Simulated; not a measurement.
# V3Pt: magnetic order and moments

Aim, for V3Pt: make a base run at the listed cell, then find which magnetic order is lowest.

Program: an electronic-structure code. Level of theory: DFT PBE, scalar-relativistic, plane waves, PAW for the base; runs at other levels say so in their headings and inputs. These are calculated values, not measurements.

## Step 1: The system as given

The structure is cubic, space group Pm-3m (No. 221). The conventional cell has a = 3.918 Å, b = 3.918 Å, c = 3.918 Å, α = 90.00°, β = 90.00°, γ = 90.00°. V (site symmetry 4/mmm) is surrounded by 8 V at 2.77 Å and 4 Pt at 2.77 Å. Pt (site symmetry m-3m) is surrounded by 12 V at 2.77 Å.

Structure file:

```cif
data_structure
_symmetry_space_group_name_H-M 'P 1'
_symmetry_Int_Tables_number 1
_cell_length_a 3.9180
_cell_length_b 3.9180
_cell_length_c 3.9180
_cell_angle_alpha 90.000
_cell_angle_beta 90.000
_cell_angle_gamma 90.000
_cell_volume 60.14
loop_
_atom_site_label
_atom_site_type_symbol
_atom_site_fract_x
_atom_site_fract_y
_atom_site_fract_z
_atom_site_occupancy
V1 V 0.00000 0.50000 0.50000 1
V2 V 0.50000 0.00000 0.50000 1
V3 V 0.50000 0.50000 0.00000 1
Pt1 Pt 0.00000 0.00000 0.00000 1
```

The structure comes from the Crystallography Open Database; it is used as listed.

## Step 2: Probe: one point at the start

input.yaml reads:

```yaml
crystal:
  lattice:
    - [3.918, 0.0, 0.0]
    - [0.0, 3.918, 0.0]
    - [0.0, 0.0, 3.918]
  atoms:
    - { symbol: V, position: [0.0, 0.5, 0.5], spin: 2.0 }
    - { symbol: V, position: [0.5, 0.0, 0.5], spin: 2.0 }
    - { symbol: V, position: [0.5, 0.5, 0.0], spin: 2.0 }
    - { symbol: Pt, position: [0.0, 0.0, 0.0] }
basis:
  ecutwfc: 420
kpoints:
  mp_grid: { grid: [6, 6, 6] }
hamiltonian:
  xc: pbe
scf:
  occupations: { method: gaussian, width: 0.1 }
output:
  forces: true
  stress: true
  eigenvalues: true
  populations: true
magnetization:
  spin_polarized: true
```

Run with:

```bash
> dft run input.yaml --threads 1 --pin off --max-ram 2560MiB --backend cpu --events-out ev --progress --plain --runs-dir out
```

Log (excerpt; [...] marks lines left out):

```text
Warning: RAYON_NUM_THREADS=1 ignored (pool sized by the plan → 1); use --threads N
[...]
Pseudopotentials: kind: paw
Pseudopotential: V, paw, valence charge 13, recommended cutoff 420 eV (normal), V.paw
Pseudopotential: Pt, paw, valence charge 18, recommended cutoff 420 eV (normal), Pt.paw
Functional definition: PBE
[...]
Crystal: 4 atoms, lattice volume = 60.144 Å³
Basis set: ecut = 420 eV, 1189 PW (Γ), exchange–correlation on 54×54×54 points (8 copies of the dense FFT grid, shifted against one another)
Bands: 38, of which v1, the nominal top of the filled ones, is band 29 counted from 1 (28 counted from 0)
Symmetry: 48 space group operations
Space group: Pm-3m (ITA 221), of the structure as read, at distance tolerance 3.9e-5 Å
Magnetic group: BNS 221.92 (UNI 1594), of the structure as read, at distance tolerance 3.9e-5 Å
k-points: 20 of 216
[...]
Starting moments: Σ|m| = 6 μB on 3 of 4 sites
[...]
SCF iter   1: F=—  HF=-21265.638380 eV  |F-HF|=—  |Δ(HF+E_count)|=         —  Δρ=1.50e-1 (↑1.20e-1 ↓1.50e-1)  dr2=5.57e1  dr2_m=3.82e0  M=1.604 μB ∫|m|=1.956 μB  β_m=0.30  ethr=3.10e-3  ⟨swp⟩=3.5  Hψ=4523  notcnv=0
[...]
spin=Collinear: Kerker preconditioning applied to the charge; magnetization (m = ρ↑ − ρ↓) channel mixes plain (no charge-response kernel on spin).
[...]
Starting moments: Σ|m| = 10 μB on 4 of 4 sites
[...]
spin=Collinear: Kerker preconditioning applied to the charge; magnetization (m = ρ↑ − ρ↓) channel mixes plain (no charge-response kernel on spin).
[...]
WARN: the starting moments were not kept: the SCF closed with an absolute magnetisation of 2.2e-4 μB, where they sum to 6 μB in size (3 sites). That is at most 0.1 of that sum. Measured as dr2_m measures the in/out step, that magnetisation stands 1.0e-8 eV from none, at or under the [...]
SCF converged after 13 iterations
Magnetization: 0.0002 μB (28.5001 up, 28.4999 down)
Absolute magnetization: 0.0002 μB (∫|ρ↑−ρ↓|, with the PAW one-centre terms)
Spin contamination: 0.0000 ħ² per cell (⟨S²⟩ above its minimum at these occupations)
Per-site moments (μB) at R_I (Å): [(6.528550189222748e-5, 1.1428083020841686), (6.528550189218758e-5, 1.1428083020841686), (6.528550189232797e-5, 1.1428083020841686), (2.013523834319322e-6, 1.1428083020841686)]
Free energy (F): -21261.078019 eV
[...]
E sigma→0 (E₀):  -21261.060116 eV
Entropy (-TS):   -0.035807 eV (-8.952 meV/atom)
Fermi energy:    16.991766 eV
[...]
--- Forces (eV/Å), atoms counted from 1 ---
  atom   1  V      0.00000000    -0.00000000    -0.00000000
  atom   2  V      0.00000000    -0.00000000    -0.00000000
  atom   3  V     -0.00000000    -0.00000000    -0.00000000
  atom   4  Pt    -0.00000000     0.00000000     0.00000000
[...]
--- Stress (GPa, compression-positive) ---
      -12.550421      -0.000000       0.000000
       -0.000000     -12.550421      -0.000000
        0.000000      -0.000000     -12.550421
  P = ⅓ Tr σ = -12.5504 GPa (-125.504 kbar)
--- Band table (eV; the first three rows and the last of 40) ---
[...]
--- Löwdin populations: 4 sites ---
  site symbol       q [e]    m [muB]
     0      V     12.7935     0.0001
     1      V     12.7935     0.0001
     2      V     12.7935     0.0001
     3     Pt     17.9144    -0.0000
  spilling = 0.012373 (of n_electrons = 57.000000)
```

Run time: 22 s. Hardware: 1 thread of Arm Neoverse V1, shared host; peak memory 0.43 GiB.

Per atom:

```
atom  Löwdin electrons
  V1             12.79
  V2             12.79
  V3             12.79
 Pt4             17.91
```

The Löwdin counts miss 0.70 of the 57 electrons, which the atomic orbitals do not span, so they are no charges.

The probe gives pressure -12.6 GPa, largest force 0.00 eV/Å, gap on this mesh none (metal). The gap decides the next run's mesh: 12×12×12 points.

## Step 3: The base run

input.yaml reads:

```yaml
crystal:
  lattice:
    - [3.918, 0.0, 0.0]
    - [0.0, 3.918, 0.0]
    - [0.0, 0.0, 3.918]
  atoms:
    - { symbol: V, position: [0.0, 0.5, 0.5] }
    - { symbol: V, position: [0.5, 0.0, 0.5] }
    - { symbol: V, position: [0.5, 0.5, 0.0] }
    - { symbol: Pt, position: [0.0, 0.0, 0.0] }
basis:
  ecutwfc: 420
kpoints:
  mp_grid: { grid: [12, 12, 12] }
hamiltonian:
  xc: pbe
scf:
  occupations: { method: gaussian, width: 0.1 }
output:
  forces: true
  stress: true
  eigenvalues: true
  populations: true
  write_density: true
  write_potential: true
  elf: true
  volumetric_format: npy
```

Run with:

```bash
> dft run input.yaml --threads 1 --pin off --max-ram 2560MiB --backend cpu --events-out ev --progress --plain --runs-dir out
```

Log (excerpt; [...] marks lines left out):

```text
Warning: RAYON_NUM_THREADS=1 ignored (pool sized by the plan → 1); use --threads N
[...]
Pseudopotentials: kind: paw
Pseudopotential: V, paw, valence charge 13, recommended cutoff 420 eV (normal), V.paw
Pseudopotential: Pt, paw, valence charge 18, recommended cutoff 420 eV (normal), Pt.paw
Functional definition: PBE
[...]
Crystal: 4 atoms, lattice volume = 60.144 Å³
Basis set: ecut = 420 eV, 1189 PW (Γ), exchange–correlation on 54×54×54 points (8 copies of the dense FFT grid, shifted against one another)
Bands: 35, of which v1, the nominal top of the filled ones, is band 29 counted from 1 (28 counted from 0)
Symmetry: 48 space group operations
Space group: Pm-3m (ITA 221), of the structure as read, at distance tolerance 3.9e-5 Å
k-points: 84 of 1728
[...]
SCF iter   1: F=—  HF=-21261.075273 eV  |F-HF|=—  |Δ(HF+E_count)|=         —  Δρ=5.27e-3  dr2=1.29e-2  ethr=1.77e-3  ⟨swp⟩=3.7  Hψ=9010  notcnv=0
[...]
SCF converged after 6 iterations
Free energy (F): -21261.072958 eV
[...]
E sigma→0 (E₀):  -21261.054118 eV
Entropy (-TS):   -0.037680 eV (-9.420 meV/atom)
Fermi energy:    17.015102 eV
[...]
--- Forces (eV/Å), atoms counted from 1 ---
  atom   1  V      0.00000000     0.00000000     0.00000000
  atom   2  V      0.00000000    -0.00000000     0.00000000
  atom   3  V      0.00000000    -0.00000000     0.00000000
  atom   4  Pt     0.00000000    -0.00000000    -0.00000000
[...]
--- Stress (GPa, compression-positive) ---
      -12.366618      -0.000000       0.000000
       -0.000000     -12.366618       0.000000
       -0.000000       0.000000     -12.366618
  P = ⅓ Tr σ = -12.3666 GPa (-123.666 kbar)
--- Band table (eV; the first three rows and the last of 84) ---
[...]
--- Löwdin populations: 4 sites ---
  site symbol       q [e]
     0      V     12.7919
     1      V     12.7919
     2      V     12.7919
     3     Pt     17.9179
  spilling = 0.012394 (of n_electrons = 57.000000)
```

Wall time 12 s (1 thread of Arm Neoverse V1, shared host); peak memory 0.41 GiB.

Site by site:

```
atom  Löwdin electrons
  V1             12.79
  V2             12.79
  V3             12.79
 Pt4             17.92
```

The Löwdin counts miss 0.71 of the 57 electrons, which the atomic orbitals do not span, so they are no charges.

Density in a lattice plane of the grid's cell (edges 3.92 and 3.92 Å, at 0.000 of the third edge), which holds V and Pt.

Values in e/Å³, 12 rows by 12 columns:
```
 9.67  7.39  3.12  0.72  0.31  0.19  0.17  0.19  0.31  0.72  3.12  7.39
 4.37  3.12  1.29  0.48  0.28  0.21  0.19  0.21  0.28  0.48  1.29  3.12
 0.89  0.72  0.48  0.33  0.28  0.31  0.35  0.31  0.28  0.33  0.48  0.72
 0.33  0.31  0.28  0.28  0.59  1.76  2.81  1.76  0.59  0.28  0.28  0.31
 0.19  0.19  0.21  0.31  1.76  6.70 10.70  6.70  1.76  0.31  0.21  0.19
 0.16  0.17  0.19  0.35  2.81 10.70 16.75 10.70  2.81  0.35  0.19  0.17
 0.19  0.19  0.21  0.31  1.76  6.70 10.70  6.70  1.76  0.31  0.21  0.19
 0.33  0.31  0.28  0.28  0.59  1.76  2.81  1.76  0.59  0.28  0.28  0.31
 0.89  0.72  0.48  0.33  0.28  0.31  0.35  0.31  0.28  0.33  0.48  0.72
 4.37  3.12  1.29  0.48  0.28  0.21  0.19  0.21  0.28  0.48  1.29  3.12
 9.67  7.39  3.12  0.72  0.31  0.19  0.17  0.19  0.31  0.72  3.12  7.39
12.05  9.67  4.37  0.89  0.33  0.19  0.16  0.19  0.33  0.89  4.37  9.67
```
Columns run along the first of these edges and rows up along the second, over one cell in 12 and 12 even steps from the bottom left corner. Atoms in the plane (fractional): V at (0.50, 0.50), Pt at (0.00, 0.00).

ELF in the same plane.

Values, 12 rows by 12 columns:
```
0.68 0.66 0.52 0.32 0.34 0.34 0.31 0.34 0.34 0.32 0.52 0.66
0.58 0.52 0.38 0.33 0.34 0.23 0.17 0.23 0.34 0.33 0.38 0.52
0.34 0.32 0.33 0.36 0.19 0.09 0.08 0.09 0.19 0.36 0.33 0.32
0.32 0.34 0.34 0.19 0.18 0.42 0.53 0.42 0.18 0.19 0.34 0.34
0.35 0.34 0.23 0.09 0.42 0.73 0.75 0.73 0.42 0.09 0.23 0.34
0.34 0.31 0.17 0.08 0.53 0.75 0.67 0.75 0.53 0.08 0.17 0.31
0.35 0.34 0.23 0.09 0.42 0.73 0.75 0.73 0.42 0.09 0.23 0.34
0.32 0.34 0.34 0.19 0.18 0.42 0.53 0.42 0.18 0.19 0.34 0.34
0.34 0.32 0.33 0.36 0.19 0.09 0.08 0.09 0.19 0.36 0.33 0.32
0.58 0.52 0.38 0.33 0.34 0.23 0.17 0.23 0.34 0.33 0.38 0.52
0.68 0.66 0.52 0.32 0.34 0.34 0.31 0.34 0.34 0.32 0.52 0.66
0.67 0.68 0.58 0.34 0.32 0.35 0.34 0.35 0.32 0.34 0.58 0.68
```
Columns run along the first of these edges and rows up along the second, over one cell in 12 and 12 even steps from the bottom left corner. Atoms in the plane (fractional): V at (0.50, 0.50), Pt at (0.00, 0.00).

Both are smooth fields of the valence electrons: close to the nuclei they are not physical.

Outside the cores ELF peaks at 0.59 between the atoms, 2.0 Å from V.

Read-out: -5315.2635 eV/atom at zero smearing, pressure -12.37 GPa and no gap on the mesh.

## Step 4: Magnetic start: large parallel starting moments

input.yaml reads:

```yaml
crystal:
  lattice:
    - [3.918, 0.0, 0.0]
    - [0.0, 3.918, 0.0]
    - [0.0, 0.0, 3.918]
  atoms:
    - { symbol: V, position: [0.0, 0.5, 0.5], spin: 3.5 }
    - { symbol: V, position: [0.5, 0.0, 0.5], spin: 3.5 }
    - { symbol: V, position: [0.5, 0.5, 0.0], spin: 3.5 }
    - { symbol: Pt, position: [0.0, 0.0, 0.0] }
basis:
  ecutwfc: 420
kpoints:
  mp_grid: { grid: [12, 12, 12] }
hamiltonian:
  xc: pbe
scf:
  occupations: { method: gaussian, width: 0.1 }
  lower_state_search: "off"
output:
  forces: true
  stress: true
  eigenvalues: true
  populations: true
magnetization:
  spin_polarized: true
```

Run with:

```bash
> dft run input.yaml --threads 1 --pin off --max-ram 2560MiB --backend cpu --events-out ev --progress --plain --runs-dir out
```

Log (excerpt; [...] marks lines left out):

```text
Warning: RAYON_NUM_THREADS=1 ignored (pool sized by the plan → 1); use --threads N
[...]
Pseudopotentials: kind: paw
Pseudopotential: V, paw, valence charge 13, recommended cutoff 420 eV (normal), V.paw
Pseudopotential: Pt, paw, valence charge 18, recommended cutoff 420 eV (normal), Pt.paw
Functional definition: PBE
[...]
Crystal: 4 atoms, lattice volume = 60.144 Å³
Basis set: ecut = 420 eV, 1189 PW (Γ), exchange–correlation on 54×54×54 points (8 copies of the dense FFT grid, shifted against one another)
Bands: 41, of which v1, the nominal top of the filled ones, is band 29 counted from 1 (28 counted from 0)
Symmetry: 48 space group operations
Space group: Pm-3m (ITA 221), of the structure as read, at distance tolerance 3.9e-5 Å
Magnetic group: BNS 221.92 (UNI 1594), of the structure as read, at distance tolerance 3.9e-5 Å
k-points: 84 of 1728
[...]
Starting moments: Σ|m| = 10.5 μB on 3 of 4 sites
[...]
WARN: the starting moments were not kept: the SCF closed with an absolute magnetisation of 2.5e-4 μB, where they sum to 10.5 μB in size (3 sites). That is at most 0.1 of that sum. Measured as dr2_m measures the in/out step, that magnetisation stands 1.3e-8 eV from none, at or under the [...]
Per-site moments (μB) at R_I (Å): [(7.25901239769303e-5, 1.1428083020841686), (7.259012397649984e-5, 1.1428083020841686), (7.259012397678552e-5, 1.1428083020841686), (4.160581452894119e-6, 1.1428083020841686)]
Free energy (F): -21261.072958 eV
[...]
E sigma→0 (E₀):  -21261.054118 eV
Entropy (-TS):   -0.037680 eV (-9.420 meV/atom)
Fermi energy:    17.015140 eV
[...]
--- Forces (eV/Å), atoms counted from 1 ---
  atom   1  V      0.00000000    -0.00000000    -0.00000000
  atom   2  V     -0.00000000    -0.00000000    -0.00000000
  atom   3  V      0.00000000     0.00000000     0.00000000
  atom   4  Pt    -0.00000000     0.00000000     0.00000000
[...]
--- Stress (GPa, compression-positive) ---
      -12.366588      -0.000000       0.000000
        0.000000     -12.366588       0.000000
       -0.000000       0.000000     -12.366588
  P = ⅓ Tr σ = -12.3666 GPa (-123.666 kbar)
--- Band table (eV; the first three rows and the last of 168) ---
[...]
--- Löwdin populations: 4 sites ---
  site symbol       q [e]    m [muB]
     0      V     12.7919     0.0001
     1      V     12.7919     0.0001
     2      V     12.7919     0.0001
     3     Pt     17.9179     0.0000
  spilling = 0.012394 (of n_electrons = 57.000000)
```

It took 64 s on 1 thread of Arm Neoverse V1, shared host; peak memory 0.53 GiB.

Result: -5315.2635 eV/atom at zero smearing, pressure -12.37 GPa and no gap on the mesh. The moments have vanished. The log warns that the starting moments were lost.

## Step 5: Magnetic start: ferrimagnetic in the cell, signs ++-

input.yaml: that of step 4 with these lines changed.

```diff
@@ -6,5 +6,5 @@
   atoms:
-    - { symbol: V, position: [0.0, 0.5, 0.5], spin: 3.5 }
-    - { symbol: V, position: [0.5, 0.0, 0.5], spin: 3.5 }
-    - { symbol: V, position: [0.5, 0.5, 0.0], spin: 3.5 }
+    - { symbol: V, position: [0.0, 0.5, 0.5], spin: 2.0 }
+    - { symbol: V, position: [0.5, 0.0, 0.5], spin: 2.0 }
+    - { symbol: V, position: [0.5, 0.5, 0.0], spin: -2.0 }
     - { symbol: Pt, position: [0.0, 0.0, 0.0] }
```

Run with:

```bash
> dft run input.yaml --threads 1 --pin off --max-ram 2560MiB --backend cpu --events-out ev --progress --plain --runs-dir out
```

Log (excerpt; [...] marks lines left out):

```text
Warning: RAYON_NUM_THREADS=1 ignored (pool sized by the plan → 1); use --threads N
[...]
Pseudopotentials: kind: paw
Pseudopotential: V, paw, valence charge 13, recommended cutoff 420 eV (normal), V.paw
Pseudopotential: Pt, paw, valence charge 18, recommended cutoff 420 eV (normal), Pt.paw
Functional definition: PBE
[...]
Crystal: 4 atoms, lattice volume = 60.144 Å³
Basis set: ecut = 420 eV, 1189 PW (Γ), exchange–correlation on 54×54×54 points (8 copies of the dense FFT grid, shifted against one another)
Bands: 38, of which v1, the nominal top of the filled ones, is band 29 counted from 1 (28 counted from 0)
Symmetry: 16 space group operations
Space group: P4/mmm (ITA 123), of the structure as read, at distance tolerance 3.9e-5 Å
Magnetic group: BNS 123.339 (UNI 999), of the structure as read, at distance tolerance 3.9e-5 Å
k-points: 196 of 1728
[...]
Starting moments: Σ|m| = 6 μB on 3 of 4 sites
[...]
WARN: the starting moments were not kept: the SCF closed with an absolute magnetisation of 3.2e-5 μB, where they sum to 6 μB in size (3 sites). That is at most 0.1 of that sum. Measured as dr2_m measures the in/out step, that magnetisation stands 4.3e-10 eV from none, at or under the [...]
Per-site moments (μB) at R_I (Å): [(2.1756420366925405e-6, 1.1428083020841686), (2.175642036393545e-6, 1.1428083020841686), (-2.1189950284888712e-5, 1.1428083020841686), (-2.78098283638162e-7, 1.1428083020841686)]
Free energy (F): -21261.072958 eV
[...]
E sigma→0 (E₀):  -21261.054118 eV
Entropy (-TS):   -0.037680 eV (-9.420 meV/atom)
Fermi energy:    17.015141 eV
[...]
--- Forces (eV/Å), atoms counted from 1 ---
  atom   1  V      0.00000000    -0.00000000     0.00000000
  atom   2  V      0.00000000    -0.00000000     0.00000000
  atom   3  V      0.00000000     0.00000000     0.00000000
  atom   4  Pt     0.00000000     0.00000000     0.00000000
[...]
--- Stress (GPa, compression-positive) ---
      -12.366588       0.000000       0.000000
        0.000000     -12.366588       0.000000
        0.000000       0.000000     -12.366624
  P = ⅓ Tr σ = -12.3666 GPa (-123.666 kbar)
--- Band table (eV; the first three rows and the last of 392) ---
[...]
--- Löwdin populations: 4 sites ---
  site symbol       q [e]    m [muB]
     0      V     12.7919     0.0000
     1      V     12.7919     0.0000
     2      V     12.7919    -0.0000
     3     Pt     17.9179    -0.0000
  spilling = 0.012394 (of n_electrons = 57.000000)
```

It took 2.6 min on 1 thread of Arm Neoverse V1, shared host; peak memory 0.79 GiB.

Read-out: -5315.2635 eV/atom at zero smearing, pressure -12.37 GPa and no gap on the mesh. The moments have vanished. The log warns that the starting moments were lost.

## Step 6: Which state is lowest

All runs keep the base geometry. Signs run over the atoms with starting moments. Energies are extrapolated to zero smearing. Site moments are spin moments in atom-centred spheres that scale with the neighbour distance.

```
                               start                    ends  energy above the lowest (meV/atom)  site moments (μB)  gap on the mesh (eV)  pressure (GPa)  CPU time
                             no spin  non-magnetic (imposed)                                0.00               none                 metal           -12.4      12 s
     large parallel starting moments            non-magnetic                                0.00     none over 0.05                 metal           -12.4      64 s
ferrimagnetic in the cell, signs ++-            non-magnetic                                0.00     none over 0.05                 metal           -12.4   2.6 min
```

## Step 7: Start: no spin polarisation, with r2SCAN

input.yaml reads:

```yaml
crystal:
  lattice:
    - [3.918, 0.0, 0.0]
    - [0.0, 3.918, 0.0]
    - [0.0, 0.0, 3.918]
  atoms:
    - { symbol: V, position: [0.0, 0.5, 0.5] }
    - { symbol: V, position: [0.5, 0.0, 0.5] }
    - { symbol: V, position: [0.5, 0.5, 0.0] }
    - { symbol: Pt, position: [0.0, 0.0, 0.0] }
basis:
  ecutwfc: 500
kpoints:
  mp_grid: { grid: [12, 12, 12] }
hamiltonian:
  xc: r2scan
scf:
  occupations: { method: gaussian, width: 0.1 }
  lower_state_search: "off"
output:
  forces: true
  stress: true
  eigenvalues: true
```

Run with:

```bash
> dft run input.yaml --threads 1 --pin off --max-ram 2560MiB --backend cpu --events-out ev --progress --plain --runs-dir out
```

Log (excerpt; [...] marks lines left out):

```text
Warning: RAYON_NUM_THREADS=1 ignored (pool sized by the plan → 1); use --threads N
[...]
Pseudopotentials: kind: paw
Pseudopotential: V, paw, valence charge 13, recommended cutoff 500 eV (meta_gga), V.paw
Pseudopotential: Pt, paw, valence charge 18, recommended cutoff 500 eV (meta_gga), Pt.paw
Functional definition: r2SCAN
[...]
Crystal: 4 atoms, lattice volume = 60.144 Å³
Basis set: ecut = 500 eV, 1551 PW (Γ), exchange–correlation on 120×120×120 points (64 copies of the dense FFT grid, shifted against one another)
Bands: 35, of which v1, the nominal top of the filled ones, is band 29 counted from 1 (28 counted from 0)
Symmetry: 48 space group operations
Space group: Pm-3m (ITA 221), of the structure as read, at distance tolerance 3.9e-5 Å
k-points: 84 of 1728
[...]
SCF iter   1: F=-21288.293272 eV  HF=-21288.817484 eV  |F-HF|=5.24e-1  |Δ(HF+E_count)|=         —  Δρ=2.68e-2  dr2=6.38e-1  dr2_τ=7.34e-2  ethr=1.77e-3  ⟨swp⟩=4.0  Hψ=9653  notcnv=0
[...]
SCF iter   9: F=-21288.811687 eV  HF=-21288.811687 eV  |F-HF|=2.04e-10  |Δ(HF+E_count)|=   1.04e-8  Δρ=1.57e-6  dr2=1.24e-9  dr2_τ=1.43e-10  ethr=1.75e-10  ⟨swp⟩=2.2  Hψ=9455  notcnv=0
[...]
SCF converged after 9 iterations
Free energy (F): -21288.811687 eV
[...]
E sigma→0 (E₀):  -21288.794158 eV
Entropy (-TS):   -0.035057 eV (-8.764 meV/atom)
Fermi energy:    16.947019 eV
[...]
--- Forces (eV/Å), atoms counted from 1 ---
  atom   1  V      0.00000000     0.00000000     0.00000000
  atom   2  V     -0.00000000    -0.00000000     0.00000000
  atom   3  V      0.00000000    -0.00000000    -0.00000000
  atom   4  Pt    -0.00000000     0.00000000     0.00000000
[...]
--- Stress (GPa, compression-positive) ---
      -16.108424      -0.000000       0.000000
       -0.000000     -16.108424       0.000000
        0.000000       0.000000     -16.108424
  P = ⅓ Tr σ = -16.1084 GPa (-161.084 kbar)
--- Band table (eV; the first three rows and the last of 84) ---
[...]
```

Run time: 26 s. Hardware: 1 thread of Arm Neoverse V1, shared host; peak memory 0.56 GiB.

This run gives -5322.1985 eV/atom at zero smearing, pressure -16.11 GPa and no gap on the mesh.

(Part 1 of 2 ends here.)
